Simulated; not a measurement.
# YTe (Fm-3m): all-electron LAPW single point

Wanted for YTe (Fm-3m): an all-electron LAPW single point.

The COD entry's cell or inner coordinates are ideal or old and differ from later refinements, so a difference from it is no clean test against experiment.

Program: an electronic-structure code, driven from Python. Level of theory: DFT PBE, all-electron LAPW. These are calculated values, not measurements.

**1. The structure**

Symmetry: Fm-3m, No. 225, cubic system. The conventional cell has a = 6.080 Å, b = 6.080 Å, c = 6.080 Å, α = 90.00°, β = 90.00°, γ = 90.00°. Around Y (site symmetry m-3m) lie 6 Te at 3.04 Å. Te (site symmetry m-3m) has 6 Y at 3.04 Å as nearest neighbours.

No structure file is read: the coordinates are typed or built in the script.

**2. The code**

Contents of lapw_yte.py:

```python
# -*- coding: utf-8 -*-
'''YTe with all its electrons on LAPW.'''

import dft as az
from pymatgen.core import Structure

structure = (
    az.Lattice.fcc(6.08)
    .space_group(225)
    .atom('Y', [0.5, 0.0, 0.0])
    .atom('Te', [0.0, 0.0, 0.0])
    .primitive()
)

setup = (
    structure.calculation()
    .kpoints(7)
    .functional('pbe')
    .occupations('Marzari-Vanderbilt', width=150 * az.meV)
    .pseudopotentials('all_electron', lapw=True)
)
def show(event):
    row = event['data']
    if event['event'] == 'scf_iter' and row.get('harris_foulkes_ev') is not None:
        print(f'  iteration {row["iter"]:3d}  Harris-Foulkes {row["harris_foulkes_ev"]:.5f} eV  residual {row["dr2_ev"]:.2e}')


outcome = setup.session().plan().execute(on_event=show)
report = outcome.report

energy = report['free_energy_ev']
print('YTe: {:.6f} eV = {:.6f} Ry = {:.6f} Ha'.format(energy, energy / 13.605693, energy / 27.211386))
print('Fermi level {:.4f} eV, {} k-points, {} symmetry operations'.format(report['fermi_energy_ev'], report['n_kpoints'], report['n_symmetry_ops']))

print(setup.to_yaml())

final = Structure(outcome.lattice.cell_ang, [s.symbol for s in outcome.lattice.sites], [s.position_frac for s in outcome.lattice.sites])
print(final.to(fmt='poscar'))

errors = report['lapw_basis_errors']
print(f'estimated basis error {1000 * errors["total_ev_per_atom"]:.3f} meV/atom, target {1000 * errors["basis_error_target_ev_per_atom"]:.3f}')
for sphere in errors['spheres']:
    print(f'  {sphere["species"]:2s} muffin-tin radius {sphere["muffin_tin_radius_ang"]:.3f} A, core shells {sphere["core_shells"]}')
```

**3. Running it**

Launch:

```console
> python lapw_yte.py
```

The program printed:

```text
  iteration   1  Harris-Foulkes -277006.32124 eV  residual 1.40e-01
  iteration   2  Harris-Foulkes -277006.30967 eV  residual 9.10e-02
  iteration   3  Harris-Foulkes -277006.30233 eV  residual 1.44e-02
  iteration   4  Harris-Foulkes -277006.30282 eV  residual 6.55e-03
  iteration   5  Harris-Foulkes -277006.30230 eV  residual 8.41e-05
  iteration   6  Harris-Foulkes -277006.30224 eV  residual 4.12e-05
  iteration   7  Harris-Foulkes -277006.30224 eV  residual 6.08e-06
  iteration   8  Harris-Foulkes -277006.30224 eV  residual 1.23e-07
  iteration   9  Harris-Foulkes -277006.30224 eV  residual 1.12e-08
YTe: -277006.302240 eV = -20359.587875 Ry = -10179.793938 Ha
Fermi level 14.5685 eV, 20 k-points, 48 symmetry operations
crystal:
  lattice:
    bravais: fcc
    a: 6.08
  space_group: 225
  atoms:
    - { symbol: "Y", position: [0.5, 0.0, 0.0] }
    - { symbol: Te, position: [0.0, 0.0, 0.0] }
  reduce_to_primitive: true
kpoints:
  mp_grid:
    grid: [7, 7, 7]
hamiltonian:
  xc: pbe
  pseudopotentials:
    kind: all_electron
    lapw: {}
scf:
  occupations:
    method: cold
    width: 0.15

Y1 Te1
1.0
   0.0000000000000004    3.0400000000000000    3.0400000000000000
   3.0400000000000000    0.0000000000000002    3.0400000000000000
   3.0400000000000000    3.0400000000000000    0.0000000000000000
Y Te
1 1
direct
   0.5000000000000000    0.5000000000000000    0.5000000000000000 Y
   0.0000000000000000    0.0000000000000000    0.0000000000000000 Te

estimated basis error 0.086 meV/atom, target 0.250
  Y  muffin-tin radius 1.484 A, core shells 4
  Te muffin-tin radius 1.556 A, core shells 6
```

Run time: 8.4 s. Hardware: 1 thread of Intel Xeon 6975P-C (Granite Rapids), shared host; peak memory 0.42 GiB.

Lines on the test bed's own set-up are left out of the output.

A comment line of the script is reworded here; the code is as run.

**4. Size and end state of the run**

From the engine's report, whether the script printed it or not:

| item | value |
| --- | --- |
| SCF cycles in all | 9 |
| k-points solved | 20 |
| plane waves | 411 |
| bands | 31 |
| valence electrons | 51 |
| free energy (eV) | -277006.30224 |
| Fermi level (eV) | 14.569 |

**5. The command-line twin**

The engine's input of that run, saved to a file, gives the whole log.

Contents of input.yaml:

```yaml
crystal:
  lattice: { bravais: fcc, a: 6.08 }
  space_group: 225
  atoms:
    - { symbol: "Y", position: [0.5, 0.0, 0.0] }
    - { symbol: Te, position: [0.0, 0.0, 0.0] }
  reduce_to_primitive: true
kpoints:
  mp_grid: { grid: [7, 7, 7] }
hamiltonian:
  xc: pbe
  pseudopotentials: { kind: all_electron, lapw: {} }
scf:
  occupations: { method: cold, width: 0.15 }
```

Launch:

```console
> dft run input.yaml --threads 1 --pin off --max-ram 3072MiB --backend cpu --events-out ev --progress --plain --runs-dir out
```

The program printed, cut to the lines that bear on the results:

```text
Warning: RAYON_NUM_THREADS=1 ignored (pool sized by the plan → 1); use --threads N
crystal.space_group: 225 is read as Fm-3m: the typed cell holds Y4Te4 (Y 4b, Te 4a). Least distances (Å): Y–Y 4.299, Y–Te 3.040, Te–Te 4.299
[...]
LAPW: plane waves up to 7.590 Å⁻¹, error target 2.5e-4 eV per atom; small_component_spin mean_spin; Y in spheres of 1.484 Å, 27 of its electrons in bands, Dirac shells []; Te in spheres of 1.556 Å, 24 of its electrons in bands, Dirac shells [] (how accurate: [...]
Pseudopotentials: kind: all_electron
Pseudopotential: Y, LAPW, valence charge 27, lapw/all_electron/scalar/gaussian/Y, Koelling and Harmon's equation, gaussian nucleus
Pseudopotential: Te, LAPW, valence charge 24, lapw/all_electron/scalar/gaussian/Te, Koelling and Harmon's equation, gaussian nucleus
Functional definition: PBE
[...]
Crystal: 2 atoms, lattice volume = 56.189 Å³
[...]
Symmetry: 48 space group operations
Space group: Fm-3m (ITA 225), of the structure as read, at distance tolerance 3.8e-5 Å
k-points: 20 of 343
[...]
SCF iter   1: F=—  HF=-277006.321237 eV  |F-HF|=—  |Δ(HF+E_count)|=         —  Δρ=1.09e-2  dr2=1.40e-1  ethr=2.75e-4  ⟨swp⟩=2.9  Hψ=3853  notcnv=0
[...]
the basis was enlarged: its passes take 304.9 KiB over the memory plan, 1 of 1 planned eigensolver slots
[...]
SCF iter   9: F=-277006.302240 eV  HF=-277006.302240 eV  |F-HF|=6.40e-10  |Δ(HF+E_count)|=   7.31e-8  S|Δr|=    0.00e0  Δρ=3.94e-6  dr2=1.12e-8  ethr=2.40e-10  ⟨swp⟩=3.0  Hψ=1934  notcnv=0
[...]
SCF converged after 9 iterations
Stability not checked: this state was not tested for a lower state beside it, because cold or Methfessel-Paxton smearing, or corrected tetrahedra, fill the levels in a way that the test cannot read (fill_not_monotonic; see scf.lower_state_search)
Free energy (F): -277006.302240 eV
[...]
E sigma→0 (E₀):  -277006.301829 eV
Entropy (-TS):   -0.001232 eV (-0.616 meV/atom)
Fermi energy:    14.568528 eV
[...]
```

It took 4.5 s on 1 thread of Intel Xeon 6975P-C (Granite Rapids), shared host; peak memory 0.35 GiB.

Script and command line differ by 0.000 meV in the energy.

**6. Results**

```
       quantity                                   value
    free energy  -277006.3022 eV (-138503.1511 eV/atom)
gap on the mesh                                    none
```

What this shows: Filled and empty levels meet on the mesh: no gap at this level. All-electron totals depend on functional, relativistic treatment and basis; only differences at equal settings carry meaning. The mesh is modest for a metal, so energies can be off by several to tens of meV an atom and pressures by half a GPa or more; differences at equal mesh fare better. Only differences from the Fermi energy are physical; the zero of the scale is a convention. Of the deposited cell: the entry's cell lengths or inner coordinates differ somewhat from later room-temperature determinations.
